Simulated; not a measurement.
# YbTl3 (Pm-3m): scan of the energy under strain

What does a strain cost in YbTl3 (Pm-3m)? A script is to give a scan of the energy under strain; the system is YbTl3 (Pm-3m).

All numbers are computed with an electronic-structure code through its Python package. Level of theory: DFT PBEsol, plane waves, PAW.

## Step 1: Starting point

It takes space group Pm-3m (No. 221, cubic). Conventional cell: a = 4.860 Å, b = 4.860 Å, c = 4.860 Å, α = 90.00°, β = 90.00°, γ = 90.00°. Around Yb (site symmetry m-3m) lie 12 Tl at 3.44 Å. Tl (site symmetry 4/mmm) is surrounded by 4 Yb at 3.44 Å and 8 Tl at 3.44 Å.

No structure file is read: the coordinates are typed or built in the script.

## Step 2: Script

ybtl3_strain.py reads:

```python
"""Energy of YbTl3 under biaxial strain, ions carried with the cell."""

import warnings

import dft as az
import numpy as np

VECTORS = np.array([
    [4.859536, 0.0, 0.0],
    [0.0, 4.859536, 0.0],
    [0.0, 0.0, 4.859536],
])
SITES = [
    ("Yb", [0.0, 0.0, 0.0]),
    ("Tl", [0.0, 0.5, 0.5]),
    ("Tl", [0.5, 0.0, 0.5]),
    ("Tl", [0.5, 0.5, 0.0]),
]


def build(cell):
    crystal = az.Crystal(lattice=az.Lattice.of(cell))
    for symbol, position in SITES:
        crystal = crystal.atom(symbol, position)
    return crystal


def main() -> None:
    warnings.simplefilter("ignore", az.DeckWarning)

    # clamped ions: the fractional positions stay as typed
    values = np.linspace(-0.03, 0.03, 5)
    energies = []
    for d in values:
        strain = np.diag([d, d, 0])
        cell = VECTORS @ (np.eye(3) + strain)
        job = (
            build(cell).calculation()
            .occupations("methfessel_paxton", width=0.05)
            .basis(510)
            .functional(az.Functional.PBESOL)
            .kpoints(7, 7, 7)
            .stress()
        )
        data = job.run().report
        energies.append(data["free_energy_ev"] / len(SITES))
        s = data["stress_gpa"]
        print(f"d = {d:+.4f}  stress xx yy zz xy (GPa, compression positive): {s[0][0]:8.3f} {s[1][1]:8.3f} {s[2][2]:8.3f} {s[0][1]:8.3f}")
    energies = np.array(energies)

    for value, e in zip(values, energies):
        print(f"strain {value:7.3f}   E - Emin = {1000 * (e - energies.min()):9.3f} meV/atom")
    np.savetxt("strain.csv", np.column_stack([values, energies]), fmt="%.6f", delimiter=",", header="strain,energy_eV_per_atom")
    curvature = 2 * np.polyfit(values, energies, 3)[1]
    volume = abs(np.linalg.det(VECTORS)) / len(SITES)
    print(f"d2E/dd2 over the volume: {curvature / volume * 160.21766:.1f} GPa")


if __name__ == "__main__":
    main()
```

## Step 3: What the engine is handed

The engine receives this input (first run):

```yaml
crystal:
  lattice:
    - [4.713749920000001, 0.0, 0.0]
    - [0.0, 4.713749920000001, 0.0]
    - [0.0, 0.0, 4.859536]
  atoms:
    - { symbol: Yb, position: [0.0, 0.0, 0.0] }
    - { symbol: Tl, position: [0.0, 0.5, 0.5] }
    - { symbol: Tl, position: [0.5, 0.0, 0.5] }
    - { symbol: Tl, position: [0.5, 0.5, 0.0] }
basis:
  ecutwfc: 510.0
kpoints:
  mp_grid:
    grid: [7, 7, 7]
hamiltonian:
  xc: pbesol
scf:
  occupations:
    method: methfessel_paxton
    width: 0.05
output:
  stress: true
```

## Step 4: The run

Run with:

```sh
$ python ybtl3_strain.py
```

Log:

```text
d = -0.0300  stress xx yy zz xy (GPa, compression positive):   -0.803   -0.803   -1.971    0.000
d = -0.0150  stress xx yy zz xy (GPa, compression positive):   -2.165   -2.165   -2.425    0.000
d = +0.0000  stress xx yy zz xy (GPa, compression positive):   -3.109   -3.109   -3.109    0.000
d = +0.0150  stress xx yy zz xy (GPa, compression positive):   -3.962   -3.962   -3.647    0.000
d = +0.0300  stress xx yy zz xy (GPa, compression positive):   -4.662   -4.662   -4.036    0.000
strain  -0.030   E - Emin =     0.000 meV/atom
strain  -0.015   E - Emin =     7.899 meV/atom
strain   0.000   E - Emin =    22.161 meV/atom
strain   0.015   E - Emin =    41.297 meV/atom
strain   0.030   E - Emin =    65.116 meV/atom
d2E/dd2 over the volume: 130.2 GPa
```

It took 79 s on 1 thread of Arm Neoverse V1, shared host; peak memory 0.54 GiB.

File strain.csv afterwards:

```csv
# strain,energy_eV_per_atom
-0.030000,-11891.154358
-0.015000,-11891.146459
0.000000,-11891.132197
0.015000,-11891.113061
0.030000,-11891.089241
```

## Step 5: Inputs of later runs

The engine's inputs for some of the other runs:

Run 2, against run 1:

```diff
@@ -3,2 +3,2 @@
-    - [4.713749920000001, 0.0, 0.0]
-    - [0.0, 4.713749920000001, 0.0]
+    - [4.78664296, 0.0, 0.0]
+    - [0.0, 4.78664296, 0.0]
```

Run 3, against run 1:

```diff
@@ -3,2 +3,2 @@
-    - [4.713749920000001, 0.0, 0.0]
-    - [0.0, 4.713749920000001, 0.0]
+    - [4.859536, 0.0, 0.0]
+    - [0.0, 4.859536, 0.0]
```

Run 5, against run 1:

```diff
@@ -3,2 +3,2 @@
-    - [4.713749920000001, 0.0, 0.0]
-    - [0.0, 4.713749920000001, 0.0]
+    - [5.00532208, 0.0, 0.0]
+    - [0.0, 5.00532208, 0.0]
```

## Step 6: Run by run

One row for each of the 5 runs:

| run | strain | energy from run 1 (meV/atom) | pressure (GPa) | SCF cycles | CPU time (s) |
| --- | --- | --- | --- | --- | --- |
| 1 | -0.030 | 0.00 | -1.19 | 11 | 18 |
| 2 | -0.015 | 7.90 | -2.25 | 9 | 16 |
| 3 | 0.000 | 22.16 | -3.11 | 11 | 8.8 |
| 4 | 0.015 | 41.30 | -3.86 | 10 | 18 |
| 5 | 0.030 | 65.12 | -4.45 | 10 | 17 |

Energies are free energies F = E - TS of the smeared occupations. 

## Step 7: Summary of results

| quantity | value |
| --- | --- |
| curvature under the strain | 130.2 GPa |
| runs compared | 5 |
| range of energy | 65.12 meV/atom |
| lowest point, strain | -0.030 |

In words: Against the unstrained cell the energy per atom changes by -22.16 meV at one end of the scan and +42.96 meV at the other, and its second derivative over the volume is 130.2 GPa. The lowest row is an end of the scan, as the cell stands under stress. Reading the output:
- Semilocal functionals put the nearly full 4f shell of Yb too close to the Fermi level.
- The curvature belongs to this strain pattern and to the cell's stress; it equals a single elastic constant only for simple patterns.
- In a metal a curvature from energy changes of a few meV or less hangs on mesh and smearing, in size and even in sign.
- Spin-orbit coupling, which matters for elements this heavy, is left out.
- The structure comes from a database of computed cells and needn't be a stable or known phase.
- The ions keep their fractional positions (clamped ions).
